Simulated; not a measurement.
# ScHg3: one candidate structure, part 2 of 3

Aim: relax ScHg3 from this start, structure reported for this formula (P6_3/mmc, No. 194), and see where it ends.

DFT PBE, scalar-relativistic, plane waves, PAW.

## Step 3: A loose first relaxation

input.yaml

```yaml
crystal:
  lattice:
    - [6.3690018201, 0.0, 0.0]
    - [-3.18450091, 5.5157173729, 0.0]
    - [0.0, 0.0, 4.762]
  atoms:
    - { symbol: Sc, position: [0.3333333333, 0.6666666667, 0.25] }
    - { symbol: Sc, position: [0.6666666667, 0.3333333333, 0.75] }
    - { symbol: Hg, position: [0.833, 0.666, 0.25] }
    - { symbol: Hg, position: [0.167, 0.833, 0.75] }
    - { symbol: Hg, position: [0.334, 0.167, 0.25] }
    - { symbol: Hg, position: [0.167, 0.334, 0.75] }
    - { symbol: Hg, position: [0.833, 0.167, 0.25] }
    - { symbol: Hg, position: [0.666, 0.833, 0.75] }
basis:
  ecutwfc: 420
kpoints:
  mp_grid: { grid: [3, 3, 4] }
hamiltonian:
  xc: pbe
scf:
  occupations: { method: gaussian, width: 0.1 }
  lower_state_search: "off"
output:
  forces: true
  stress: true
  eigenvalues: true
relax:
  adjacent_minimum: "off"
  f_tol: 0.04
  max_steps: 70
  cell: { stress_tol: 0.4 }
```

Command:

```bash
$ dft run input.yaml --threads 1 --pin off --max-ram 2560MiB --backend cpu --events-out ev --progress --plain --runs-dir out
```

The program printed:

```text
Warning: RAYON_NUM_THREADS=1 ignored (pool sized by the plan → 1); use --threads N
Engine: dft, x86_64-unknown-linux-gnu
Pseudopotentials: kind: paw
Pseudopotential: Sc, paw, valence charge 11, recommended cutoff 420 eV (normal), Sc.paw
Pseudopotential: Hg, paw, valence charge 20, recommended cutoff 420 eV (normal), Hg.paw
Functional definition: PBE
  parameter kappa = 0.804
  parameter beta = 0.06672455060314922
  exchange = pbe_x(kappa = kappa, mu = beta*pi^2/3)
  correlation = pbe_c(beta = beta)
Crystal: 8 atoms, lattice volume = 167.287 Å³
Basis set: ecut = 420 eV, 3255 PW (Γ), exchange–correlation on 90×90×64 points (8 copies of the dense FFT grid, shifted against one another)
Bands: 86, of which v1, the nominal top of the filled ones, is band 71 counted from 1 (70 counted from 0)
Symmetry: 24 space group operations
Space group: P63/mmc (ITA 194), of the structure as read, at distance tolerance 5.5e-5 Å
k-points: 9 of 36
Non-local potential: Sc, projectors of the file, l = 0: 3, l = 1: 2, l = 2: 3, l = 3: 1
Non-local potential: Hg, projectors of the file, l = 0: 3, l = 1: 2, l = 2: 2, l = 3: 1
PAW form: soft (Blöchl's): semilocal exchange-correlation on the pseudo side does not see the compensation charge
PAW one-centre angular grid: Sc, 590 points (default); XC on 64 Gauss nodes
PAW one-centre angular grid: Hg, 590 points (default); XC on 64 Gauss nodes
Initial density: superposition of atomic densities (neutral atoms: chi_scale 0, normalization atom), corrected by the library's trained network
Initial wavefunctions: pseudopotential atomic-orbital guess
Functional: x = pbe(κ = 0.804, μ = 0.2195149727645171), c = pbe(β = 0.06672455060314922)
SCF iter   1: F=—  HF=-87154.169644 eV  |F-HF|=—  |Δ(HF+E_count)|=         —  Δρ=2.78e-3  dr2=1.08e-2  ethr=1.77e-3  ⟨swp⟩=5.6  Hψ=2396  notcnv=0  defer=5
preconditioner: auto → Kerker (q_TF=auto, 2.655 Å⁻¹)  [metal: Δε(μ)=0.087 eV  Ē_g=9.069 eV  σ=0.100 eV  W_gap=0.46  n_scr=58 (ndim 8)  ℏωp=25.4 eV  f_vac=0.000  D(μ)=4.03/eV (n_scr^D=26)]
SCF iter   2: F=—  HF=-87154.172282 eV  |F-HF|=—  |Δ(HF+E_count)|=   2.64e-3  Δρ=1.63e-3  dr2=5.03e-3  ethr=7.62e-6  ⟨swp⟩=2.0  Hψ=1154  notcnv=0  defer=6
SCF iter   3: F=—  HF=-87154.171888 eV  |F-HF|=—  |Δ(HF+E_count)|=   3.94e-4  Δρ=3.07e-4  dr2=1.95e-4  ethr=3.54e-6  ⟨swp⟩=2.1  Hψ=1126  notcnv=0  defer=6
SCF iter   4: F=—  HF=-87154.171865 eV  |F-HF|=—  |Δ(HF+E_count)|=   2.35e-5  Δρ=9.54e-5  dr2=2.41e-5  ethr=1.37e-7  ⟨swp⟩=2.2  Hψ=842  notcnv=0  defer=6
SCF iter   5: F=—  HF=-87154.171872 eV  |F-HF|=—  |Δ(HF+E_count)|=   7.48e-6  Δρ=2.45e-5  dr2=1.22e-6  ethr=1.69e-8  ⟨swp⟩=2.2  Hψ=986  notcnv=0  defer=6
SCF iter   6: F=-87154.171872 eV  HF=-87154.171872 eV  |F-HF|=7.12e-9  |Δ(HF+E_count)|=   1.59e-7  Δρ=6.24e-6  dr2=5.90e-8  ethr=7.04e-11  ⟨swp⟩=6.7  Hψ=3106  notcnv=0
SCF 1 converged in 6 iterations: F = -87154.171872 eV  dr2 = 5.90e-8
relax step   1: F+E_penalty+E_count = -87154.17187215 eV  Δ(F+E_penalty+E_count) = +0.000e0 eV  max|allowed force component| = 1.749e-1 eV/Å  Δτ_max = 0.0000 Å  P = +4.025 GPa  Ω = 167.287 Å³  (6 SCF iters, dr2 threshold 1.00e-7 eV, accepted)
Crystal: 8 atoms, lattice volume = 184.945 Å³
Basis set: ecut = 420 eV, 3569 PW (Γ), exchange–correlation on 90×90×64 points (8 copies of the dense FFT grid, shifted against one another)
Initial density: handed on by an earlier stage of this run
Initial wavefunctions: those handed on with the density
iter 1 solved again at ethr=9.62e-4 eV; its pass at ethr=3.10e-3 eV (dr2=1.37e0 eV) is discarded
SCF iter   1: F=—  HF=-87154.474317 eV  |F-HF|=—  |Δ(HF+E_count)|=         —  Δρ=1.45e-2  dr2=1.39e0  ethr=9.62e-4  ⟨swp⟩=1.0  Hψ=3161  notcnv=0
preconditioner: auto → Kerker (q_TF=auto, 2.611 Å⁻¹)  [metal: Δε(μ)=0.060 eV  Ē_g=8.839 eV  σ=0.100 eV  W_gap=0.31  n_scr=58 (ndim 8)  ℏωp=24.1 eV  f_vac=0.000  D(μ)=4.67/eV (n_scr^D=26)]
SCF iter   2: F=—  HF=-87154.312116 eV  |F-HF|=—  |Δ(HF+E_count)|=   1.62e-1  Δρ=8.25e-3  dr2=5.51e-1  ethr=9.62e-4  ⟨swp⟩=2.0  Hψ=898  notcnv=0
SCF iter   3: F=—  HF=-87154.213893 eV  |F-HF|=—  |Δ(HF+E_count)|=   9.82e-2  Δρ=1.91e-3  dr2=1.26e-2  ethr=3.88e-4  ⟨swp⟩=2.0  Hψ=970  notcnv=0  defer=23
SCF iter   4: F=—  HF=-87154.213524 eV  |F-HF|=—  |Δ(HF+E_count)|=   3.69e-4  Δρ=5.94e-4  dr2=1.78e-3  ethr=8.84e-6  ⟨swp⟩=2.7  Hψ=1252  notcnv=0  defer=23
SCF iter   5: F=—  HF=-87154.213311 eV  |F-HF|=—  |Δ(HF+E_count)|=   2.13e-4  Δρ=2.14e-4  dr2=1.66e-4  ethr=1.25e-6  ⟨swp⟩=2.0  Hψ=882  notcnv=0  defer=23
SCF iter   6: F=—  HF=-87154.213438 eV  |F-HF|=—  |Δ(HF+E_count)|=   1.27e-4  Δρ=7.72e-5  dr2=2.30e-5  ethr=1.17e-7  ⟨swp⟩=2.0  Hψ=1066  notcnv=0  defer=23
SCF iter   7: F=—  HF=-87154.213440 eV  |F-HF|=—  |Δ(HF+E_count)|=   1.19e-6  Δρ=2.17e-5  dr2=1.09e-6  ethr=1.62e-8  ⟨swp⟩=2.1  Hψ=1071  notcnv=0  defer=23
SCF iter   8: F=-87154.213440 eV  HF=-87154.213440 eV  |F-HF|=7.47e-9  |Δ(HF+E_count)|=   2.12e-7  Δρ=6.06e-6  dr2=6.11e-8  ethr=5.63e-10  ⟨swp⟩=8.6  Hψ=2684  notcnv=0
SCF 2 converged in 8 iterations: F = -87154.213440 eV  dr2 = 6.11e-8
relax step   2: F+E_penalty+E_count = -87154.21343976 eV  Δ(F+E_penalty+E_count) = -4.157e-2 eV  max|allowed force component| = 1.105e-1 eV/Å  Δτ_max = 0.0418 Å  P = -2.497 GPa  Ω = 184.945 Å³  energy of the carried Pulay correction = -5.316e-3 eV  (8 SCF iters, dr2 threshold 8.00e-7 eV, accepted)
Crystal: 8 atoms, lattice volume = 177.754 Å³
Basis set: ecut = 420 eV, 3485 PW (Γ), exchange–correlation on 90×90×64 points (8 copies of the dense FFT grid, shifted against one another)
iter 1 solved again at ethr=1.39e-4 eV; its pass at ethr=3.10e-3 eV (dr2=1.97e-1 eV) is discarded
SCF iter   1: F=—  HF=-87154.323781 eV  |F-HF|=—  |Δ(HF+E_count)|=         —  Δρ=5.78e-3  dr2=1.97e-1  ethr=1.39e-4  ⟨swp⟩=1.1  Hψ=3353  notcnv=0
preconditioner: auto → Kerker (q_TF=auto, 2.628 Å⁻¹)  [metal: Δε(μ)=0.080 eV  Ē_g=8.545 eV  σ=0.100 eV  W_gap=0.40  n_scr=58 (ndim 8)  ℏωp=24.6 eV  f_vac=0.000  D(μ)=5.52/eV (n_scr^D=44)]
SCF iter   2: F=—  HF=-87154.303143 eV  |F-HF|=—  |Δ(HF+E_count)|=   2.06e-2  Δρ=3.07e-3  dr2=6.86e-2  ethr=1.39e-4  ⟨swp⟩=1.0  Hψ=774  notcnv=0
preconditioner: auto → Resta (q_TF=auto, 2.628 Å⁻¹)  ε∞=9.2  [insulator: Δε(μ)=0.106 eV  Ē_g=8.598 eV  σ=0.100 eV  W_gap=0.53  n_scr=58 (ndim 8)  ℏωp=24.6 eV  f_vac=0.000  D(μ)=5.45/eV (n_scr^D=44)  ε∞_Penn≈9.2]
SCF iter   3: F=—  HF=-87154.291754 eV  |F-HF|=—  |Δ(HF+E_count)|=   1.14e-2  Δρ=5.25e-4  dr2=1.44e-3  ethr=4.83e-5  ⟨swp⟩=2.0  Hψ=845  notcnv=0
SCF iter   4: F=—  HF=-87154.291672 eV  |F-HF|=—  |Δ(HF+E_count)|=   8.16e-5  Δρ=1.59e-4  dr2=4.46e-5  ethr=1.02e-6  ⟨swp⟩=2.0  Hψ=1079  notcnv=0
SCF iter   5: F=—  HF=-87154.291745 eV  |F-HF|=—  |Δ(HF+E_count)|=   7.25e-5  Δρ=4.65e-5  dr2=7.51e-6  ethr=3.14e-8  ⟨swp⟩=2.1  Hψ=1125  notcnv=0
SCF iter   6: F=-87154.291745 eV  HF=-87154.291745 eV  |F-HF|=5.31e-8  |Δ(HF+E_count)|=   3.27e-7  Δρ=1.24e-5  dr2=3.37e-7  ethr=5.63e-10  ⟨swp⟩=3.0  Hψ=2739  notcnv=0
SCF 3 converged in 6 iterations: F = -87154.291745 eV  dr2 = 3.37e-7
relax step   3: F+E_penalty+E_count = -87154.29174456 eV  Δ(F+E_penalty+E_count) = -7.830e-2 eV  max|allowed force component| = 3.052e-2 eV/Å  Δτ_max = 0.0167 Å  P = -0.331 GPa  Ω = 177.754 Å³  energy of the carried Pulay correction = -3.217e-3 eV  (6 SCF iters, dr2 threshold 8.00e-7 eV, accepted)
Crystal: 8 atoms, lattice volume = 176.428 Å³
Basis set: ecut = 420 eV, 3461 PW (Γ), exchange–correlation on 90×90×64 points (8 copies of the dense FFT grid, shifted against one another)
iter 1 solved again at ethr=4.71e-6 eV; its pass at ethr=3.10e-3 eV (dr2=6.68e-3 eV) is discarded
SCF iter   1: F=—  HF=-87154.297523 eV  |F-HF|=—  |Δ(HF+E_count)|=         —  Δρ=1.12e-3  dr2=6.58e-3  ethr=4.71e-6  ⟨swp⟩=1.3  Hψ=3026  notcnv=0
preconditioner: auto → Resta (q_TF=auto, 2.631 Å⁻¹)  ε∞=9.1  [insulator: Δε(μ)=0.103 eV  Ē_g=8.687 eV  σ=0.100 eV  W_gap=0.51  n_scr=58 (ndim 8)  ℏωp=24.7 eV  f_vac=0.000  D(μ)=5.10/eV (n_scr^D=32)  ε∞_Penn≈9.1]
SCF iter   2: F=—  HF=-87154.296634 eV  |F-HF|=—  |Δ(HF+E_count)|=   8.89e-4  Δρ=5.61e-4  dr2=1.79e-3  ethr=4.63e-6  ⟨swp⟩=1.1  Hψ=776  notcnv=0
SCF iter   3: F=—  HF=-87154.296307 eV  |F-HF|=—  |Δ(HF+E_count)|=   3.28e-4  Δρ=9.61e-5  dr2=3.28e-5  ethr=1.26e-6  ⟨swp⟩=2.0  Hψ=846  notcnv=0
SCF iter   4: F=—  HF=-87154.296403 eV  |F-HF|=—  |Δ(HF+E_count)|=   9.61e-5  Δρ=3.01e-5  dr2=2.01e-6  ethr=2.31e-8  ⟨swp⟩=2.0  Hψ=1090  notcnv=0
iter 5 did not close the SCF: its close was put off for the readings that it lacked (scf_convergence_deferred on its scf_iter line)
SCF iter   5: F=-87154.296403 eV  HF=-87154.296403 eV  |F-HF|=5.40e-8  |Δ(HF+E_count)|=   2.08e-7  Δρ=9.24e-6  dr2=1.60e-7  ethr=1.41e-9  ⟨swp⟩=2.0  Hψ=1127  notcnv=0
SCF iter   6: F=-87154.296403 eV  HF=-87154.296403 eV  |F-HF|=6.40e-10  |Δ(HF+E_count)|=   6.49e-9  Δρ=1.69e-6  dr2=5.51e-9  ethr=1.13e-10  ⟨swp⟩=1.4  Hψ=2114  notcnv=0
SCF 4 converged in 6 iterations: F = -87154.296403 eV  dr2 = 5.51e-9
relax step   4: F+E_penalty+E_count = -87154.29640278 eV  Δ(F+E_penalty+E_count) = -4.658e-3 eV  max|allowed force component| = 4.554e-3 eV/Å  Δτ_max = 0.0055 Å  P = +0.103 GPa  Ω = 176.428 Å³  energy of the carried Pulay correction = -2.820e-3 eV  (6 SCF iters, dr2 threshold 7.66e-7 eV, accepted)
Basis set: ecut = 420 eV, 3461 PW (Γ), exchange–correlation on 90×90×72 points (8 copies of the dense FFT grid, shifted against one another)
Initial wavefunctions: pseudopotential atomic-orbital guess (no wavefunctions were taken with the density)
iter 1 solved again at ethr=2.46e-8 eV; its pass at ethr=3.10e-3 eV (dr2=3.50e-5 eV) is discarded
SCF iter   1: F=—  HF=-87154.297477 eV  |F-HF|=—  |Δ(HF+E_count)|=         —  Δρ=4.24e-4  dr2=1.08e-5  ethr=2.46e-8  ⟨swp⟩=3.1  Hψ=4272  notcnv=0
preconditioner: auto → Kerker (q_TF=auto, 2.631 Å⁻¹)  [metal: Δε(μ)=0.101 eV  Ē_g=8.711 eV  σ=0.100 eV  W_gap=0.50  n_scr=58 (ndim 8)  ℏωp=24.7 eV  f_vac=0.000  D(μ)=5.06/eV (n_scr^D=32)]
SCF iter   2: F=—  HF=-87154.298559 eV  |F-HF|=—  |Δ(HF+E_count)|=   1.08e-3  Δρ=2.16e-4  dr2=2.74e-6  ethr=7.64e-9  ⟨swp⟩=1.3  Hψ=778  notcnv=0
SCF iter   3: F=—  HF=-87154.298963 eV  |F-HF|=—  |Δ(HF+E_count)|=   4.04e-4  Δρ=8.93e-6  dr2=1.41e-8  ethr=1.93e-9  ⟨swp⟩=2.3  Hψ=1228  notcnv=0
iter 4 did not close the SCF: its close was put off for the readings that it lacked (scf_convergence_deferred on its scf_iter line)
SCF iter   4: F=-87154.298963 eV  HF=-87154.298963 eV  |F-HF|=1.13e-8  |Δ(HF+E_count)|=   4.64e-7  Δρ=1.31e-6  dr2=6.48e-10  ethr=9.92e-12  ⟨swp⟩=2.0  Hψ=1128  notcnv=0
iter 5 did not close the SCF: its close was put off for the readings that it lacked (scf_convergence_deferred on its scf_iter line)
SCF iter   5: F=-87154.298963 eV  HF=-87154.298963 eV  |F-HF|=0.00e0  |Δ(HF+E_count)|=   1.14e-8  Δρ=1.68e-7  dr2=9.47e-11  ethr=1.00e-12  ⟨swp⟩=1.0  Hψ=774  notcnv=0
SCF iter   6: F=-87154.298963 eV  HF=-87154.298963 eV  |F-HF|=1.46e-11  |Δ(HF+E_count)|=  4.37e-11  Δρ=5.94e-8  dr2=1.17e-11  ethr=1.00e-12  ⟨swp⟩=1.8  Hψ=1607  notcnv=0
SCF 5 converged in 6 iterations: F = -87154.298963 eV  dr2 = 1.17e-11
relax step   5: F+E_penalty+E_count = -87154.29896324 eV  Δ(F+E_penalty+E_count) = -2.560e-3 eV  max|allowed force component| = 4.524e-3 eV/Å  Δτ_max = 0.0000 Å  P = +0.094 GPa  Ω = 176.428 Å³  stress off target by 2.81e-1 GPa  SCF on the basis re-selected at this cell (its energy is not comparable with the rows above)  (6 SCF iters)
basis re-selected at this cell: Δ(F+E_penalty+E_count) = -2.560e-3 eV, ΔP = -0.010 GPa vs the last step (what re-selecting the basis moved, of the pressure what is left beyond the Pulay correction that the steps carried, after the strain that the cell walked since its last selection, with what the two solves' SCF thresholds leave and, on support functions, any second-order correction that the steps lacked; it is no measure of the basis error at this ecutwfc). The dense FFT grid was sized anew with the basis: this SCF ran on 45×45×36 points, the steps before it on 45×45×32, so part of this shift can come from that change (see relax.cell in the input reference). This SCF's stress stands 2.81e-1 GPa from its target on what of the cell is left free (relax.cell.stress_tol is 4.00e-1 GPa) and its largest allowed force component is 4.52e-3 eV/Å (relax.f_tol is 4.00e-2 eV/Å): within both
SCF converged after 6 iterations
Free energy (F): -87154.298963 eV
Harris-Foulkes:  -87154.298963 eV  (|F-HF|=1.46e-11)
Internal energy: -87154.273644 eV  (E = F + TS)
E sigma→0 (E₀):  -87154.286304 eV
Entropy (-TS):   -0.025319 eV (-3.165 meV/atom)
Fermi energy:    15.241462 eV
--- Per-component energies (eV) ---
  E_band       = -2566.903353
  E_kinetic    = 4145.499986
  E_local      = -16712.728087  (includes V_loc(G=0)·N_el)
  E_nonlocal   = 590.126606
  E_hartree    = 7061.718031
  E_xc         = -1537.270259
  E_vxc        = -1840.499813  (∫ρ·V_xc dr)
  E_paw        = -61571.723787  (= ΣΔE_a)
  E_vpaw       = -2872.743584  (= ΣTr[D̂ρ^β])
  E_aug_tail   = 0.005556  (compensation charges beyond the density's cutoff)
  E_ewald      = -19129.901691
  E_smearing   = -0.025319  (= −TS)
  E_closure    = -0.000000  (closes the sum)
  Σ components = -87154.298963   (vs F -87154.298963, Δ=0.00e0)
--- Forces (eV/Å), atoms counted from 1 ---
  atom   1  Sc     0.00000000     0.00000000     0.00000000
  atom   2  Sc    -0.00000000    -0.00000000     0.00000000
  atom   3  Hg    -0.00000000    -0.00452353     0.00000000
  atom   4  Hg     0.00391749    -0.00226176     0.00000000
  atom   5  Hg     0.00391749     0.00226176     0.00000000
  atom   6  Hg     0.00000000     0.00452353     0.00000000
  atom   7  Hg    -0.00391749     0.00226176     0.00000000
  atom   8  Hg    -0.00391749    -0.00226176     0.00000000
  max |Σ_I F_I| component: 6.94e-18 eV/Å
--- Stress (GPa, compression-positive) ---
        0.000067      -0.000000       0.000000
       -0.000000       0.000067       0.000000
        0.000000       0.000000       0.281441
  P = ⅓ Tr σ = 0.0939 GPa (0.939 kbar)
--- Band table (eV; the first three rows and the last of 9) ---
  k-point 0: bands = ["-100.1189", "-100.1179", "-100.1179", "-100.1173", "-100.1171", "-100.1171", "-48.5903", "-48.5784", "-48.5784", "-48.5590", "-48.5590", "-48.5570", "-48.5511", "-48.5480", "-48.5409", "-48.5409", "-48.5383", "-48.5383", "-48.5331", "-48.5283", "-48.5283", "-48.5214", "-48.5214", "-48.5159", "-35.1744", "-35.1737", "-13.8652", "-13.8599", "-13.7625", "-13.7625", "-13.7560", "-13.7560", "5.9569", "6.9302", "6.9430", "6.9627", "6.9931", "6.9931", "7.1474", "7.1474", "7.2413", "7.3253", "7.3253", "7.4443", "7.6884", "7.6884", "8.0138", "8.0138", "8.0781", "8.0859", "8.2103", "8.2103", "8.2970", "8.2970", "8.3719", "8.3719", "8.5921", "8.5921", "8.6346", "8.6346", "8.8258", "8.9894", "9.1091", "11.6679", "11.6679", "11.8002", "12.2652", "12.2652", "12.6939", "13.9284", "15.8615", "15.8615", "16.0946", "16.0946", "16.4726", "16.9033", "16.9033", "17.1040", "17.3315", "17.3315", "17.8299", "18.7582", "18.7582", "19.0423", "19.0423", "20.2559"]
  k-point 1: bands = ["-100.1186", "-100.1178", "-100.1178", "-100.1175", "-100.1173", "-100.1173", "-48.5856", "-48.5779", "-48.5779", "-48.5650", "-48.5650", "-48.5623", "-48.5503", "-48.5483", "-48.5376", "-48.5376", "-48.5358", "-48.5358", "-48.5306", "-48.5279", "-48.5279", "-48.5221", "-48.5221", "-48.5184", "-35.1743", "-35.1737", "-13.8658", "-13.8621", "-13.7613", "-13.7613", "-13.7567", "-13.7567", "6.3769", "6.8250", "6.9550", "6.9550", "6.9968", "7.0558", "7.1123", "7.1123", "7.4747", "7.4747", "7.4821", "7.4821", "7.5194", "7.5838", "7.6402", "8.1452", "8.1452", "8.1783", "8.1783", "8.2605", "8.3149", "8.3149", "8.3327", "8.3327", "8.4366", "8.4366", "8.7124", "8.9505", "8.9505", "8.9531", "8.9750", "10.4541", "11.9311", "11.9311", "12.6762", "12.6762", "13.2559", "13.7180", "14.9305", "14.9305", "15.3175", "15.3175", "16.7984", "16.7984", "16.8751", "17.1257", "17.2640", "17.2640", "17.8678", "17.8678", "18.4116", "18.6490", "18.6490", "19.3149"]
  k-point 2: bands = ["-100.1181", "-100.1181", "-100.1175", "-100.1175", "-100.1175", "-100.1175", "-48.5741", "-48.5741", "-48.5737", "-48.5737", "-48.5737", "-48.5737", "-48.5492", "-48.5492", "-48.5345", "-48.5345", "-48.5345", "-48.5345", "-48.5250", "-48.5250", "-48.5250", "-48.5250", "-48.5245", "-48.5245", "-35.1739", "-35.1739", "-13.8654", "-13.8654", "-13.7587", "-13.7587", "-13.7587", "-13.7587", "6.8115", "6.8115", "7.0696", "7.0696", "7.0696", "7.0696", "7.1512", "7.1512", "7.3671", "7.3671", "7.3671", "7.3671", "7.6703", "7.6703", "8.0516", "8.0516", "8.0516", "8.0516", "8.1552", "8.1552", "8.4244", "8.4244", "8.4244", "8.4244", "8.5264", "8.5264", "8.8388", "8.8388", "8.8388", "8.8388", "8.9430", "8.9430", "12.8117", "12.8117", "12.8117", "12.8117", "14.0473", "14.0473", "14.1358", "14.1358", "14.1358", "14.1358", "16.4347", "16.4347", "16.9857", "16.9857", "16.9857", "16.9857", "17.9784", "17.9784", "17.9784", "17.9784", "18.4338", "18.4338"]
  k-point 8: bands = ["-100.1179", "-100.1179", "-100.1177", "-100.1177", "-100.1175", "-100.1175", "-48.5743", "-48.5743", "-48.5732", "-48.5732", "-48.5719", "-48.5719", "-48.5433", "-48.5433", "-48.5392", "-48.5392", "-48.5327", "-48.5327", "-48.5280", "-48.5280", "-48.5274", "-48.5274", "-48.5241", "-48.5241", "-35.1739", "-35.1739", "-13.8656", "-13.8656", "-13.7596", "-13.7596", "-13.7594", "-13.7594", "7.1337", "7.1337", "7.2711", "7.2711", "7.2994", "7.2994", "7.4168", "7.4168", "7.6343", "7.6343", "7.7195", "7.7195", "7.8293", "7.8293", "7.8321", "7.8321", "7.9086", "7.9086", "8.0085", "8.0085", "8.0236", "8.0236", "8.2203", "8.2203", "8.2730", "8.2730", "8.5547", "8.5547", "8.8309", "8.8309", "9.8314", "9.8314", "10.3566", "10.3566", "10.8092", "10.8092", "15.0103", "15.0103", "15.2166", "15.2166", "15.7346", "15.7346", "16.3712", "16.3712", "16.6961", "16.6961", "17.3932", "17.3932", "17.9717", "17.9717", "19.4393", "19.4393", "21.2738", "21.2738"]
--- Relaxed structure (4 steps of the walk, 4 accepted, 1 SCFs on fresh bases) ---
  F+E_penalty+E_count = -87154.29896324 eV   max|allowed force component| = 4.524e-3 eV/Å   (the final SCF, on the basis selected at the relaxed cell)
  cell:  # Å, volume = 176.4279 Å³
    - [6.457663249971337, -2.926945608821425e-11, 0.0]
    - [-3.228831624960321, 5.592500423574992, 0.0]
    - [0.0, 0.0, 4.885238713582334]
  atoms:
    - { symbol: Sc, position: [0.33333333333333337, 0.6666666666666667, 0.24999999999999997] }
    - { symbol: Sc, position: [0.666666666666667, 0.3333333333333333, 0.7499999999999999] }
    - { symbol: Hg, position: [0.8312183009493139, 0.662436601898628, 0.24999999999999997] }
    - { symbol: Hg, position: [0.16878169905068596, 0.8312183009493138, 0.7499999999999999] }
    - { symbol: Hg, position: [0.3375633981013721, 0.16878169905068605, 0.24999999999999997] }
    - { symbol: Hg, position: [0.16878169905068607, 0.3375633981013721, 0.7499999999999999] }
    - { symbol: Hg, position: [0.8312183009493139, 0.16878169905068605, 0.24999999999999997] }
    - { symbol: Hg, position: [0.6624366018986281, 0.831218300949314, 0.7499999999999999] }
```

Run time: 20 s. Hardware: 1 thread of Intel Xeon 6975P-C (Granite Rapids), shared host; peak memory 0.54 GiB.

The steps of the relaxation:

| step | energy from step 1 (eV/cell) | largest force component (eV/Å) | pressure (GPa) | volume (Å³) |
| --- | --- | --- | --- | --- |
| 1 | 0.0000 | 0.1749 | 4.03 | 167.29 |
| 2 | -0.0416 | 0.1105 | -2.50 | 184.94 |
| 3 | -0.1199 | 0.0305 | -0.33 | 177.75 |
| 4 | -0.1245 | 0.0046 | 0.10 | 176.43 |
| 5 | -0.1271 | 0.0045 | 0.09 | 176.43 |

Step 1 is the start. Step 5 repeats the geometry before it on a plane-wave basis chosen anew for that cell, so its energy need not be comparable with the rows above.

|  | before | after | change |
| --- | --- | --- | --- |
| a (Å) | 6.369 | 6.458 | +1.4 % |
| b (Å) | 6.369 | 6.458 | +1.4 % |
| c (Å) | 4.762 | 4.885 | +2.6 % |
| volume (Å³/atom) | 20.91 | 22.05 | +5.5 % |
| shortest distance (Å) | 3.006 | 3.058 | +1.7 % |
| space group (0.01 Å) | P6_3/mmc | P6_3/mmc | same |

The run keeps the 24 symmetry operations of the start, so it could not have lowered the symmetry.

[end of part 2 of 3]
